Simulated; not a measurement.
# Al: optical response, part 2 of 2

The task, for Al: compute the optical spectrum, estimate band transport and read the electric field gradients at the nuclei.

DFT PBEsol, scalar-relativistic, plane waves, PAW. The steps go on from the part before.

**4. Electric field gradients at the nuclei**

The input, input.yaml:

```yaml
crystal:
  lattice:
    - [2.8374285168, 0.0, 0.0]
    - [-1.4187142584, 2.457285177, 0.0]
    - [0.0, 0.0, 9.3264625762]
  atoms:
    - { symbol: Al, position: [0.0, 0.0, 0.0] }
    - { symbol: Al, position: [0.3333333333, 0.6666666667, 0.25] }
    - { symbol: Al, position: [0.0, 0.0, 0.5] }
    - { symbol: Al, position: [0.6666666667, 0.3333333333, 0.75] }
basis:
  ecutwfc: 420
kpoints:
  mp_grid: { grid: [18, 18, 6] }
hamiltonian:
  xc: pbesol
scf:
  occupations: { method: fermi_dirac, width: 0.15 }
output:
  forces: true
  stress: true
  eigenvalues: true
  efg: {}
checkpoint:
  read: start.run
  write: ck
  compress: false
  write_wavefunctions: false
  write_every: 100000
```

On the command line:

```console
$ dft run input.yaml --threads 1 --pin off --max-ram 3072MiB --backend cpu --events-out ev --progress --plain --runs-dir out
```

Standard output:

```text
Warning: RAYON_NUM_THREADS=1 ignored (pool sized by the plan → 1); use --threads N
Engine: dft, x86_64-unknown-linux-gnu
Pseudopotentials: kind: paw
Pseudopotential: Al, paw, valence charge 3, recommended cutoff 420 eV (normal), Al.paw
Functional definition: PBEsol
  exchange = pbesol_x
  correlation = pbesol_c
scf.n_extra_bands: the run solves 14 bands and not the automatic 10, as the state that it takes up was solved on those
Crystal: 4 atoms, lattice volume = 65.028 Å³
Basis set: ecut = 420 eV, 1279 PW (Γ), exchange–correlation on 40×40×128 points (8 copies of the dense FFT grid, shifted against one another)
Bands: 14, of which v1, the nominal top of the filled ones, is band 6 counted from 1 (5 counted from 0)
Symmetry: 24 space group operations
Space group: P63/mmc (ITA 194), of the structure as read, at distance tolerance 4.0e-5 Å
k-points: 148 of 1944
Non-local potential: Al, projectors of the file, l = 0: 2, l = 1: 2, l = 2: 1
PAW form: soft (Blöchl's): semilocal exchange-correlation on the pseudo side does not see the compensation charge
PAW frozen core: Al, regenerated for the run's functional, and the local potential with it (the file was generated under x = pbe(κ = 0.804, μ = 0.2195149727645171), c = pbe(β = 0.06672455060314922))
PAW one-centre angular grid: Al, 110 points (default); XC on 64 Gauss nodes
Initial density: read from a saved state, or passed on in memory by an earlier SCF of this step, an earlier step, the calling program or the single point that the run made first
Stability of the state it starts from, as read at its close in the unpolarized treatment: not read negative (Ritz values of 1 − χ₀K, real part plus size of imaginary part, from 1.0 to 3.6, by its mixing steps under the symmetry group of the SCF that read it)
Initial wavefunctions: pseudopotential atomic-orbital guess
Functional: x = pbesol(κ = 0.804, μ = 0.12345679012345678), c = pbesol(β = 0.046)
iter 1 solved again at ethr=7.08e-9 eV; its pass at ethr=3.10e-3 eV (dr2=8.50e-7 eV) is discarded
SCF iter   1: F=—  HF=-2098.200214 eV  |F-HF|=—  |Δ(HF+E_count)|=         —  Δρ=1.85e-8  dr2=2.63e-13  ethr=7.08e-9  ⟨swp⟩=3.0  Hψ=20575  notcnv=0
eigensolver tolerance schedule: the retry pair's looser diagonalisation over-reported the residual by 3231584.49 of it (diagonalisation noise at an unbounded share of the residual, at the tolerance the schedule requests for it); recorded, not acted on — ethr = c·dr2/N_el stays at c = 1.0e-1
preconditioner: auto → none  [metal: Δε(μ)=0.058 eV  Ē_g=8.989 eV  σ=0.150 eV  W_gap=0.10  n_scr=6 (ndim 8)  ℏωp=16.0 eV  f_vac=0.000  D(μ)=1.57/eV (n_scr^D=6)]
SCF iter   2: F=-2098.200214 eV  HF=-2098.200214 eV  |F-HF|=4.55e-13  |Δ(HF+E_count)|=  1.65e-10  Δρ=1.08e-8  dr2=6.66e-14  ethr=1.00e-12  ⟨swp⟩=5.1  Hψ=8145  notcnv=0
SCF 1 converged in 2 iterations: F = -2098.200214 eV  dr2 = 6.66e-14
SCF converged after 2 iterations
Free energy (F): -2098.200214 eV
Harris-Foulkes:  -2098.200214 eV  (|F-HF|=4.55e-13)
Internal energy: -2098.083150 eV  (E = F + TS)
E sigma→0 (E₀):  -2098.141682 eV
Entropy (-TS):   -0.117064 eV (-29.266 meV/atom)
Fermi energy:    8.028796 eV
--- Per-component energies (eV) ---
  E_band       = 43.033047
  E_kinetic    = 92.195099
  E_local      = 39.956474  (includes V_loc(G=0)·N_el)
  E_nonlocal   = 41.682545
  E_hartree    = 0.409174
  E_xc         = -157.976694
  E_vxc        = -117.089542  (∫ρ·V_xc dr)
  E_paw        = -1818.914836  (= ΣΔE_a)
  E_vpaw       = -14.529866  (= ΣTr[D̂ρ^β])
  E_aug_tail   = -0.000010  (compensation charges beyond the density's cutoff)
  E_ewald      = -295.511459
  E_core_change = 0.076556  (= ΣΔE_core)
  E_smearing   = -0.117064  (= −TS)
  E_closure    = 0.000000  (closes the sum)
  Σ components = -2098.200214   (vs F -2098.200214, Δ=0.00e0)
--- Forces (eV/Å), atoms counted from 1 ---
  atom   1  Al     0.00000000     0.00000000     0.00000000
  atom   2  Al     0.00000000    -0.00000000     0.00000000
  atom   3  Al     0.00000000     0.00000000     0.00000000
  atom   4  Al    -0.00000000     0.00000000     0.00000000
  max |Σ_I F_I| component: 9.25e-18 eV/Å
--- Stress (GPa, compression-positive) ---
        0.000533      -0.000000       0.000000
        0.000000       0.000533      -0.000000
        0.000000      -0.000000       0.001379
  P = ⅓ Tr σ = 0.0008 GPa (0.008 kbar)
--- PAW observables at the nuclei: V_zz in 10²¹ V/m², potentials from the cell's mean, atoms counted from 1 ---
  atom   1  Al V_zz =    +0.181488   η = 0.0000   by run symmetry: allowed
            electrostatic potential = -1229.662553 V   contact ρ = none
  atom   2  Al V_zz =    -0.024051   η = 0.0000   by run symmetry: allowed
            electrostatic potential = -1229.720366 V   contact ρ = none
  atom   3  Al V_zz =    +0.181488   η = 0.0000   by run symmetry: allowed
            electrostatic potential = -1229.662553 V   contact ρ = none
  atom   4  Al V_zz =    -0.024051   η = 0.0000   by run symmetry: allowed
            electrostatic potential = -1229.720366 V   contact ρ = none
--- Band table (eV; the first three rows and the last of 148) ---
  k-point 0: bands = ["-3.1871", "-1.4982", "-1.4958", "3.3591", "3.5626", "11.3734", "11.3841", "18.8742", "18.8742", "19.0283", "19.0283", "19.9605", "19.9605", "20.1233"]
  k-point 1: bands = ["-3.1399", "-2.0112", "-0.8916", "2.4139", "4.5907", "9.8744", "12.9467", "18.9109", "18.9109", "19.0665", "19.0665", "19.4136", "19.7581", "19.7582"]
  k-point 2: bands = ["-2.9983", "-2.4334", "-0.1963", "1.4585", "5.7942", "8.4395", "14.5685", "17.8800", "19.0204", "19.0204", "19.1779", "19.1780", "19.4645", "19.4645"]
  k-point 147: bands = ["5.0081", "5.0081", "5.1263", "5.1263", "5.1905", "5.1905", "7.8516", "7.8516", "8.5041", "8.5041", "9.1563", "9.1563", "14.1581", "14.1581"]
```

Wall time 2.7 s (1 thread of Intel Xeon 6975P-C (Granite Rapids), shared host); peak memory 0.43 GiB.

Field gradients at the distinct sites:

| atom | V_zz (10²¹ V/m²) | η |
| --- | --- | --- |
| Al1 | 0.181 | 0.00 |
| Al2 | -0.024 | 0.00 |

**5. Outcome**

This closing draws on all 2 parts.

| quantity | value |
| --- | --- |
| highest peak of ε₂ (x) above 0.3 eV | 213.0 at 0.7 eV |
| reflectivity at 2.2 eV (x) | 0.95 |
| plasma energy from the transport run at 300 K | 11.05, 11.81 eV |
| states at the chemical potential | 1.52 per eV per cell |
| largest V_zz, in size | 0.18 ×10²¹ V/m² at Al |

**Reading.** Seebeck coefficients of a few μV/K are small differences, uncertain even in sign. Al1 feels the strongest gradient, 0.18 ×10²¹ V/m². η is zero at all sites: each lies on an axis of threefold or higher symmetry, or has no gradient. For a metal these values are sensitive to the k mesh.
